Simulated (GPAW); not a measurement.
MnS:

```xyz
2
Lattice="0.0000 2.6045 2.6045 2.6045 0.0000 2.6045 2.6045 2.6045 0.0000" Properties=species:S:1:pos:R:3 pbc="T T T"
Mn    0.0000    0.0000    0.0000
S     2.6045    2.6045    2.6045
```

| Item | Value |
| --- | --- |
| Program | GPAW 26.7.0 |
| Task | relaxation of cell and atoms |
| Functional | PBEsol |
| Dispersion | D3(BJ) |
| Potentials or basis | PAW data sets generated in the run's folder for this functional |
| Cutoff | 600 eV |
| Basis | pw |
| k mesh | 9 × 9 × 9 |
| Occupations | fermi-dirac, width 0.05 eV |
| Spin | collinear spin, ferromagnetic start |
| Starting moments | [4.0, 0.0] μB |

At the start: pressure -10.5 GPa; volume 17.67 Å³/atom.

Task: Where does the relaxation end?

Result: Over 5 steps the energy falls by 5.0 meV/atom and the volume is 14.47 Å³/atom (-18.1 %); space group Fm-3m (No. 225, to 0.05 Å); moment 3.92 μB per cell.

The path:
```tsv
step	energy change (eV)	largest force (eV/Å)	pressure (GPa)	volume (Å³)
1	0.0000	0.0000	-10.51	35.33
2	-0.0536	0.0000	-9.64	34.47
3	0.0048	0.0000	3.49	27.90
4	-0.0095	0.0000	-1.04	29.27
5	-0.0101	0.0000	0.18	28.93
```

Final structure:
```cif
data_structure
_symmetry_space_group_name_H-M 'P 1'
_symmetry_Int_Tables_number 1
_cell_length_a 3.4460
_cell_length_b 3.4460
_cell_length_c 3.4460
_cell_angle_alpha 60.000
_cell_angle_beta 60.000
_cell_angle_gamma 60.000
_cell_volume 28.93
loop_
_atom_site_label
_atom_site_type_symbol
_atom_site_fract_x
_atom_site_fract_y
_atom_site_fract_z
_atom_site_occupancy
Mn1 Mn 0.00000 0.00000 0.00000 1
S1 S 0.50000 0.50000 0.50000 1
```

Caveat: each step starts from the last one's moments, so a moment once lost doesn't come back; the real-space grid changes only in steps as the cell moves; the volume moved by over 15 % at a fixed basis, so the end points are rough; a cell with one magnetic atom can't hold antiferromagnetic order, which such compounds often take; pairwise dispersion overbinds metals, which lowers pressure and volume.

Timing: the PBEsol+D3(BJ) cell relaxation behind this (2 atoms in its input) took 2.1 min of wall time on one thread of Arm Neoverse V2. The host was shared, so the time is rough.
